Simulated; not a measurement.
# N₂ on a InP(100) slab cut from the Fm-3m phase: a line through an energy map

Aim: follow the energy of N₂ on a InP(100) slab cut from the Fm-3m phase (4 atoms of substrate and one adsorbate in a 1 × 1 cell) along one coordinate, position of N5 along the second surface vector, from above P4, with the other held at position of N5 along the first surface vector, from above P4 = 0.000.

Method: DFT PBE+D3(BJ), scalar-relativistic, plane waves, PAW.

4 further runs of the same task are left out: 1 that didn't finish, 3 set aside as unsound or not needed.

### Step 1. The starting structure

Symmetry: P4mm, No. 99, tetragonal system. Conventional cell: a = 3.867 Å, b = 3.867 Å, c = 21.301 Å, α = 90.00°, β = 90.00°, γ = 90.00°. In (site symmetry 4mm) is surrounded by 5 P at 2.73 to 2.80 Å. P (site symmetry 4mm) is surrounded by 5 In at 2.62 to 2.73 Å. Around In (site symmetry 4mm) lie 5 P at 2.62 to 2.74 Å. P (site symmetry 4mm) has 5 In at 2.74 to 2.80 Å as nearest neighbours. N (site symmetry 4mm) is surrounded by 1 N at 1.10 Å.

Structure file:

```cif
data_structure
_symmetry_space_group_name_H-M 'P 1'
_symmetry_Int_Tables_number 1
_cell_length_a 3.8669
_cell_length_b 3.8669
_cell_length_c 21.3005
_cell_angle_alpha 90.000
_cell_angle_beta 90.000
_cell_angle_gamma 90.000
_cell_volume 318.51
loop_
_atom_site_label
_atom_site_type_symbol
_atom_site_fract_x
_atom_site_fract_y
_atom_site_fract_z
_atom_site_occupancy
In1 In 0.50000 0.50000 0.18779 1
P1 P 0.00000 0.00000 0.18779 1
In2 In 0.00000 0.00000 0.31100 1
P2 P 0.50000 0.50000 0.31927 1
N1 N 0.50000 0.50000 0.45541 1
N2 N 0.50000 0.50000 0.50705 1
```

This is the geometry of the first run shown, built on a cell relaxed beforehand with the same method.

### Step 2. What is varied

Atoms count from 1 in the order of the input.

N2 is moved over the surface cell at a fixed height above a rigid substrate; the origin of the map has the adsorbate above P4; the height is held at 2.90 Å.

The axes are (1) position of N5 along the first surface vector, from above P4: 8 values from 0.000 to 0.875, periodic; (2) position of N5 along the second surface vector, from above P4: 8 values from 0.000 to 0.875, periodic.

Nothing else is relaxed. Points are written as (first, second).

The two vectors of the plane (Å): (3.867, 0.000, 0.000); (0.000, 3.867, 0.000).

### Step 3. Point (0/8, 0/8) of the map's two axes

The cell repeats along c, and a dipole correction in the vacuum removes the field between the copies.

Contents of input.yaml:

```yaml
crystal:
  lattice:
    - [3.8669154094, 0.0, 0.0]
    - [0.0, 3.8669154094, 0.0]
    - [0.0, 0.0, 21.3005333571]
  atoms:
    - { symbol: In, position: [0.5, 0.5, 0.187788725] }
    - { symbol: P, position: [0.0, 0.0, 0.187788725] }
    - { symbol: In, position: [0.0, 0.0, 0.3109975471] }
    - { symbol: P, position: [0.5, 0.5, 0.319265872] }
    - { symbol: "N", position: [0.5, 0.5, 0.4554126976] }
    - { symbol: "N", position: [0.5, 0.5, 0.507054597] }
basis:
  ecutwfc: 420
kpoints:
  mp_grid: { grid: [7, 7, 1] }
hamiltonian:
  xc: pbe
  pseudopotentials: { kind: paw, paw: { folder: soft_1 } }
  dispersion: d3bj
scf:
  occupations: { method: gaussian, width: 0.1 }
output:
  forces: true
  eigenvalues: true
efield:
  axis: 3
  dipole_correction: true
  ramp_width: 0.04
```

On the command line:

```console
> dft run input.yaml --threads 1 --pin off --max-ram 3072MiB --backend cpu --events-out ev --progress --plain --runs-dir out
```

What it wrote, shortened:

```text
Warning: RAYON_NUM_THREADS=1 ignored (pool sized by the plan → 1); use --threads N
[...]
Pseudopotentials: kind: paw
Pseudopotential: In, paw, valence charge 13, recommended cutoff 420 eV (normal), <dir>
Pseudopotential: P, paw, valence charge 5, recommended cutoff 420 eV (normal), <dir>
Pseudopotential: N, paw, valence charge 5, recommended cutoff 420 eV (normal), <dir>
Functional definition: PBE
[...]
Crystal: 6 atoms, lattice volume = 318.508 Å³
Basis set: ecut = 420 eV, 6287 PW (Γ), exchange–correlation on 54×54×288 points (8 copies of the dense FFT grid, shifted against one another)
Bands: 29, of which v1, the nominal top of the filled ones, is band 23 counted from 1 (22 counted from 0)
Symmetry: 8 space group operations
Space group: P4mm (ITA 99), of the structure as read, at distance tolerance 6.8e-5 Å
k-points: 10 of 49
[...]
SCF iter   1: F=—  HF=-13477.071755 eV  |F-HF|=—  |Δ(HF+E_count)|=         —  Δρ=4.08e-2  dr2=5.78e0  ethr=3.10e-3  p=-0.000 e·Å  D=-1.55e-9 V/Å  ΔV_dip=0.00 eV  dr2_dipole=3.96e-3  V_vac-E_F(+/−)=6.27/6.27 eV  ⟨swp⟩=8.8  Hψ=1658  notcnv=0
[...]
SCF iter  11: F=-13475.318136 eV  HF=-13475.318136 eV  |F-HF|=1.41e-8  |Δ(HF+E_count)|=   1.42e-7  Δρ=2.53e-6  dr2=8.58e-8  ethr=2.17e-10  p=-0.007 e·Å  D=-3.79e-3 V/Å  ΔV_dip=0.08 eV  dr2_dipole=7.19e-9  V_vac-E_F(+/−)=4.54/4.46 eV  ⟨swp⟩=12.8  Hψ=1522  notcnv=0
[...]
SCF converged after 11 iterations
Free energy (F): -13475.318136 eV
[...]
E sigma→0 (E₀):  -13475.306566 eV
Entropy (-TS):   -0.023140 eV (-3.857 meV/atom)
Fermi energy:    -0.148693 eV
Dipole field:    D = -0.003697 V/Å  (p = -0.006507 e·Å, saw-weighted, corrected)
Work function:   Φ+ = 4.5366 eV   Φ− = 4.4578 eV
Levels:          The Fermi level and band energies are counted from a zero that moves with the ramp; work functions are not
[...]
--- Forces (eV/Å), atoms counted from 1 ---
  atom   1  In     0.00000000     0.00000000     0.61604063
  atom   2  P      0.00000000     0.00000000    -0.48485022
  atom   3  In     0.00000000     0.00000000    -0.01956521
  atom   4  P      0.00000000     0.00000000    -0.65511967
  atom   5  N      0.00000000     0.00000000     0.03147418
  atom   6  N      0.00000000     0.00000000     0.51195735
[...]
--- Band table (eV; the first three rows and the last of 10) ---
[...]
```

Wall time 9.3 s (1 thread of Arm Neoverse V2, shared host); peak memory 0.42 GiB.

From the log: work function 4.54 eV (top face), 4.46 eV (bottom face); dipole along +c -0.007 e·Å per cell.

### Step 4. Point (0/8, 1/8) of the map's two axes

input.yaml: that of step 3 with these lines changed.

```diff
@@ -10,4 +10,4 @@
     - { symbol: P, position: [0.5, 0.5, 0.319265872] }
-    - { symbol: "N", position: [0.5, 0.5, 0.4554126976] }
-    - { symbol: "N", position: [0.5, 0.5, 0.507054597] }
+    - { symbol: "N", position: [0.5, 0.625, 0.4554126976] }
+    - { symbol: "N", position: [0.5, 0.625, 0.507054597] }
 basis:
```

On the command line:

```console
> dft run input.yaml --threads 1 --pin off --max-ram 3072MiB --backend cpu --events-out ev --progress --plain --runs-dir out
```

What it wrote, shortened:

```text
Warning: RAYON_NUM_THREADS=1 ignored (pool sized by the plan → 1); use --threads N
[...]
[... 5 set-up lines as earlier in the session ...]
[...]
Crystal: 6 atoms, lattice volume = 318.508 Å³
Basis set: ecut = 420 eV, 6287 PW (Γ), exchange–correlation on 54×54×288 points (8 copies of the dense FFT grid, shifted against one another)
Bands: 29, of which v1, the nominal top of the filled ones, is band 23 counted from 1 (22 counted from 0)
Symmetry: 2 space group operations
Space group: Pm (ITA 6), of the structure as read, at distance tolerance 6.8e-5 Å
k-points: 16 of 49 (time reversal used)
[...]
SCF converged after 10 iterations
Free energy (F): -13475.345660 eV
[...]
E sigma→0 (E₀):  -13475.333563 eV
Entropy (-TS):   -0.024192 eV (-4.032 meV/atom)
Fermi energy:    -0.205159 eV
Dipole field:    D = -0.007953 V/Å  (p = -0.013999 e·Å, saw-weighted, corrected)
Work function:   Φ+ = 4.6446 eV   Φ− = 4.4753 eV
Levels:          The Fermi level and band energies are counted from a zero that moves with the ramp; work functions are not
[...]
--- Forces (eV/Å), atoms counted from 1 ---
  atom   1  In     0.00000000    -0.00134107     0.60873997
  atom   2  P      0.00000000    -0.01750027    -0.49351205
  atom   3  In     0.00000000     0.00183257    -0.02429748
  atom   4  P      0.00000000    -0.08957723    -0.56549470
  atom   5  N      0.00000000     0.17147571    -0.05005136
  atom   6  N      0.00000000    -0.06494280     0.52458505
[...]
--- Band table (eV; the first three rows and the last of 16) ---
[...]
```

Run time: 14 s. Hardware: 1 thread of Arm Neoverse V2, shared host; peak memory 0.45 GiB.

From the log: work function 4.64 eV (top face), 4.48 eV (bottom face); dipole along +c -0.014 e·Å per cell.

### Step 5. Point (0/8, 2/8) of the map's two axes

input.yaml: that of step 4 with these lines changed.

```diff
@@ -10,4 +10,4 @@
     - { symbol: P, position: [0.5, 0.5, 0.319265872] }
-    - { symbol: "N", position: [0.5, 0.625, 0.4554126976] }
-    - { symbol: "N", position: [0.5, 0.625, 0.507054597] }
+    - { symbol: "N", position: [0.5, 0.75, 0.4554126976] }
+    - { symbol: "N", position: [0.5, 0.75, 0.507054597] }
 basis:
```

On the command line:

```console
> dft run input.yaml --threads 1 --pin off --max-ram 3072MiB --backend cpu --events-out ev --progress --plain --runs-dir out
```

What it wrote, shortened:

```text
Warning: RAYON_NUM_THREADS=1 ignored (pool sized by the plan → 1); use --threads N
[...]
[... 5 set-up lines as earlier in the session ...]
[...]
Crystal: 6 atoms, lattice volume = 318.508 Å³
Basis set: ecut = 420 eV, 6287 PW (Γ), exchange–correlation on 54×54×288 points (8 copies of the dense FFT grid, shifted against one another)
Bands: 29, of which v1, the nominal top of the filled ones, is band 23 counted from 1 (22 counted from 0)
[... 2 set-up lines as earlier in the session ...]
k-points: 16 of 49 (time reversal used)
[...]
SCF converged after 11 iterations
Free energy (F): -13475.409355 eV
[...]
E sigma→0 (E₀):  -13475.396555 eV
Entropy (-TS):   -0.025599 eV (-4.267 meV/atom)
Fermi energy:    -0.312588 eV
Dipole field:    D = -0.016074 V/Å  (p = -0.028294 e·Å, saw-weighted, corrected)
Work function:   Φ+ = 4.8486 eV   Φ− = 4.5062 eV
Levels:          The Fermi level and band energies are counted from a zero that moves with the ramp; work functions are not
[...]
--- Forces (eV/Å), atoms counted from 1 ---
  atom   1  In     0.00000000    -0.00228881     0.59703413
  atom   2  P      0.00000000    -0.02098628    -0.51432918
  atom   3  In     0.00000000     0.00424485    -0.02729272
  atom   4  P      0.00000000    -0.12320895    -0.37150312
  atom   5  N      0.00000000     0.22481694    -0.21765757
  atom   6  N      0.00000000    -0.08251544     0.53382727
[...]
--- Band table (eV; the first three rows and the last of 16) ---
[...]
```

It took 15 s on 1 thread of Arm Neoverse V2, shared host; peak memory 0.45 GiB.

Read from this run: work function 4.85 eV (top face), 4.51 eV (bottom face); dipole along +c -0.028 e·Å per cell.

### Step 6. The run at (0/8, 3/8) of the map's two axes

input.yaml: that of step 5 with these lines changed.

```diff
@@ -10,4 +10,4 @@
     - { symbol: P, position: [0.5, 0.5, 0.319265872] }
-    - { symbol: "N", position: [0.5, 0.75, 0.4554126976] }
-    - { symbol: "N", position: [0.5, 0.75, 0.507054597] }
+    - { symbol: "N", position: [0.5, 0.875, 0.4554126976] }
+    - { symbol: "N", position: [0.5, 0.875, 0.507054597] }
 basis:
```

On the command line:

```console
> dft run input.yaml --threads 1 --pin off --max-ram 3072MiB --backend cpu --events-out ev --progress --plain --runs-dir out
```

What it wrote, shortened:

```text
Warning: RAYON_NUM_THREADS=1 ignored (pool sized by the plan → 1); use --threads N
[...]
[... 5 set-up lines as earlier in the session ...]
[...]
Crystal: 6 atoms, lattice volume = 318.508 Å³
Basis set: ecut = 420 eV, 6287 PW (Γ), exchange–correlation on 54×54×288 points (8 copies of the dense FFT grid, shifted against one another)
Bands: 29, of which v1, the nominal top of the filled ones, is band 23 counted from 1 (22 counted from 0)
[... 2 set-up lines as earlier in the session ...]
k-points: 16 of 49 (time reversal used)
[...]
SCF converged after 12 iterations
Free energy (F): -13475.469676 eV
[...]
E sigma→0 (E₀):  -13475.456632 eV
Entropy (-TS):   -0.026088 eV (-4.348 meV/atom)
Fermi energy:    -0.389355 eV
Dipole field:    D = -0.021507 V/Å  (p = -0.037856 e·Å, saw-weighted, corrected)
Work function:   Φ+ = 4.9883 eV   Φ− = 4.5302 eV
Levels:          The Fermi level and band energies are counted from a zero that moves with the ramp; work functions are not
[...]
--- Forces (eV/Å), atoms counted from 1 ---
  atom   1  In     0.00000000    -0.00172473     0.59376527
  atom   2  P      0.00000000    -0.01360697    -0.53324814
  atom   3  In     0.00000000     0.00384191    -0.02283473
  atom   4  P      0.00000000    -0.08414418    -0.20561578
  atom   5  N      0.00000000     0.14915481    -0.35646393
  atom   6  N      0.00000000    -0.05353386     0.52442768
[...]
--- Band table (eV; the first three rows and the last of 16) ---
[...]
```

Run time: 16 s. Hardware: 1 thread of Arm Neoverse V2, shared host; peak memory 0.45 GiB.

This gives work function 4.99 eV (top face), 4.53 eV (bottom face); dipole along +c -0.038 e·Å per cell.

### Step 7. Grid point (0/8, 4/8) of the map's two axes

input.yaml: that of step 6 with these lines changed.

```diff
@@ -10,4 +10,4 @@
     - { symbol: P, position: [0.5, 0.5, 0.319265872] }
-    - { symbol: "N", position: [0.5, 0.875, 0.4554126976] }
-    - { symbol: "N", position: [0.5, 0.875, 0.507054597] }
+    - { symbol: "N", position: [0.5, 1.0, 0.4554126976] }
+    - { symbol: "N", position: [0.5, 1.0, 0.507054597] }
 basis:
```

On the command line:

```console
> dft run input.yaml --threads 1 --pin off --max-ram 3072MiB --backend cpu --events-out ev --progress --plain --runs-dir out
```

What it wrote, shortened:

```text
Warning: RAYON_NUM_THREADS=1 ignored (pool sized by the plan → 1); use --threads N
[...]
[... 5 set-up lines as earlier in the session ...]
[...]
Crystal: 6 atoms, lattice volume = 318.508 Å³
Basis set: ecut = 420 eV, 6287 PW (Γ), exchange–correlation on 54×54×288 points (8 copies of the dense FFT grid, shifted against one another)
Bands: 29, of which v1, the nominal top of the filled ones, is band 23 counted from 1 (22 counted from 0)
Symmetry: 4 space group operations
Space group: Pmm2 (ITA 25), of the structure as read, at distance tolerance 6.8e-5 Å
k-points: 16 of 49
[...]
SCF converged after 12 iterations
Free energy (F): -13475.493824 eV
[...]
E sigma→0 (E₀):  -13475.480799 eV
Entropy (-TS):   -0.026050 eV (-4.342 meV/atom)
Fermi energy:    -0.414014 eV
Dipole field:    D = -0.023288 V/Å  (p = -0.040991 e·Å, saw-weighted, corrected)
Work function:   Φ+ = 5.0328 eV   Φ− = 4.5368 eV
Levels:          The Fermi level and band energies are counted from a zero that moves with the ramp; work functions are not
[...]
--- Forces (eV/Å), atoms counted from 1 ---
  atom   1  In     0.00000000     0.00000000     0.59422663
  atom   2  P      0.00000000     0.00000000    -0.54013034
  atom   3  In     0.00000000     0.00000000    -0.01919388
  atom   4  P      0.00000000     0.00000000    -0.14394202
  atom   5  N      0.00000000     0.00000000    -0.40786763
  atom   6  N      0.00000000     0.00000000     0.51693206
[...]
--- Band table (eV; the first three rows and the last of 16) ---
[...]
```

Wall time 16 s (1 thread of Arm Neoverse V2, shared host); peak memory 0.45 GiB.

This gives work function 5.03 eV (top face), 4.54 eV (bottom face); dipole along +c -0.041 e·Å per cell.

### Step 8. What came out

```
position of N5 along the second surface vector, from above P4  step  energy (meV)  slope (meV per unit fraction)  work function of the top face (eV)  dipole moment (e·Å)
                                                        0.000     3           176                              0                                4.54               −0.006
                                                        0.125     4           148                           −412                                4.64               −0.014
                                                        0.250     5            84                           −550                                4.85               −0.028
                                                        0.375     6            24                           −370                                4.99               −0.038
                                                        0.500     7             0                              0                                5.03               −0.041
                                                        0.625     –            24                            370                                4.99               −0.038
                                                        0.750     –            84                            550                                4.85               −0.028
                                                        0.875     –           148                            412                                4.64               −0.014
```

Energies count from the lowest point of the line. Rows without a step come from runs not printed here or follow by symmetry. Slopes come from the forces (and the stress, where the cell changes), not from differences of energies.

What this shows: Along the line the energy is lowest at 0.500. Energies and slopes round the minimum, fitted together, put the minimum at 0.5000, with a curvature of about 3200 meV per (unit fraction)². The highest point computed, at 0.000, lies 176 meV above the lowest. This is one cut through a surface in two coordinates; the map's lowest point lies off it. The host is rigid and the atom is kept to this plane, so wells and barriers of the map are not those of diffusion. 
